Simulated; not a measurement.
# 2 structures of Ta2H: ranking of polymorphs by energy from a Python script

The task is a ranking of polymorphs by energy, for 2 structures of Ta2H.

Program: an electronic-structure code through its Python package. Level of theory: DFT PBEsol, plane waves, PAW. These are calculated values, not measurements.

## 1. The structure

Ta2H C222: Symmetry: C222, No. 21, orthorhombic system. Conventional cell: a = 3.441 Å, b = 4.743 Å, c = 4.759 Å, α = 90.00°, β = 90.00°, γ = 90.00°. Ta (site symmetry 2) is surrounded by 2 H at 1.93 Å. Around H (site symmetry 222) lie 4 Ta at 1.93 Å.

Ta2H P-4m2: It takes space group P-4m2 (No. 115, tetragonal). Conventional cell: a = 3.372 Å, b = 3.372 Å, c = 3.410 Å, α = 90.00°, β = 90.00°, γ = 90.00°. Ta (site symmetry 2mm) has 2 H at 1.90 Å as nearest neighbours. H (site symmetry -4m2) has 4 Ta at 1.90 Å as nearest neighbours.

The script holds or builds the structure itself.

## 2. The script

The input, polymorphs_ta2h.py:

```python
"""Which structure of Ta2H is lowest in energy, at the given cells."""

import warnings

import dft
import numpy as np
import spglib

PHASES = {
    "C222": (
        [(1.720495, -2.371469, 0.0), (1.720495, 2.371469, 0.0), (0.0, 0.0, 4.758569)],
        [
            ("Ta", (0.0, 0.5, 0.26457)),
            ("Ta", (0.5, 0.0, 0.73543)),
            ("H", (0.0, 0.0, 0.0)),
        ],
    ),
    "P-4m2": (
        [(3.372436, 0.0, 0.0), (0.0, 3.372436, 0.0), (0.0, 0.0, 3.410112)],
        [
            ("Ta", (0.5, 0.0, 0.741323)),
            ("Ta", (0.0, 0.5, 0.258677)),
            ("H", (0.0, 0.0, 0.0)),
        ],
    ),
}


def build(vectors, sites):
    crystal = dft.Crystal(lattice=dft.Lattice.of(vectors))
    for symbol, position in sites:
        crystal = crystal.atom(symbol, position)
    return crystal


def run_phase(name, crystal):
    calc = (
        crystal.calculation()
        .functional(dft.Functional.PBESOL)
        .basis(500)
        .kpoints(spacing=0.33)
        .occupations("cold", width=0.1)
        .stress()
        .band_table()
    )
    return calc.run(threads=1, pin="off")


def pressure_gpa(outcome):
    return float(np.trace(outcome.report["stress_gpa"]) / 3)


def space_group(outcome):
    sites = outcome.report["lattice"]["sites"]
    kinds = sorted({site["symbol"] for site in sites})
    cell = (outcome.lattice.cell_ang, [site["position_frac"] for site in sites], [kinds.index(site["symbol"]) for site in sites])
    return spglib.get_spacegroup(cell, symprec=0.01)


def volume_per_atom(outcome):
    return abs(np.linalg.det(outcome.lattice.cell_ang)) / len(outcome.lattice.sites)

warnings.simplefilter("ignore")

phases = {name: build(*cell) for name, cell in PHASES.items()}

done = {name: run_phase(name, crystal) for name, crystal in phases.items()}

energy = {name: o.report["energy_sigma0_ev"] / len(o.lattice.sites) for name, o in done.items()}
lowest = min(energy.values())
rows = [(name, len(o.lattice.sites), 1000 * (energy[name] - lowest), pressure_gpa(o), space_group(o), volume_per_atom(o)) for name, o in done.items()]
rows.sort(key=lambda row: row[2])
print("| phase | atoms | dE (meV/atom) | P (GPa) | space group | V (A^3/atom) |")
print("| --- | --- | --- | --- | --- | --- |")
for row in rows:
    print(f"| {row[0]} | {row[1]:d} | {row[2]:.1f} | {row[3]:.2f} | {row[4]} | {row[5]:.3f} |")
print("lowest in energy:", rows[0][0])
```

## 3. The run

Started as:

```
$ python polymorphs_ta2h.py
```

The log of the run:

```text
| phase | atoms | dE (meV/atom) | P (GPa) | space group | V (A^3/atom) |
| --- | --- | --- | --- | --- | --- |
| C222 | 3 | 0.0 | -4.52 | C222 (21) | 12.944 |
| P-4m2 | 3 | 42.1 | -4.04 | P-4m2 (115) | 12.928 |
lowest in energy: C222
```

It took 8.1 s on 1 thread of Arm Neoverse V1, shared host; peak memory 0.4 GiB.

## 4. Run by run

One row for each of the 2 runs:

```
run  space group  energy from run 1 (meV/atom)  pressure (GPa)  SCF cycles  CPU time (s)
  1         C222                          0.00           -4.52           7           4.5
  2        P-4m2                         42.09           -4.04           6           2.9
```

Energies are extrapolated to zero smearing width, as in the script. 

## 5. What came out

| quantity | value |
| --- | --- |
| runs compared | 2 |
| lowest | run 1 (C222) |
| next above it by | 42.1 meV/atom |

**Reading.** By space group at the end of each run: C222 (+0 meV an atom, 12.9 Å³) and P-4m2 (+42 meV an atom, 12.9 Å³). Caveats:
- For the metals among these cells the mesh is coarse, so their volumes and pressures are rough.
- Spin-orbit coupling, which matters for elements this heavy, is left out.
- The ranking holds among these structures alone, at zero temperature; the ground state may be another structure. Differences under about 40 meV an atom lie within the error of mesh and functional.
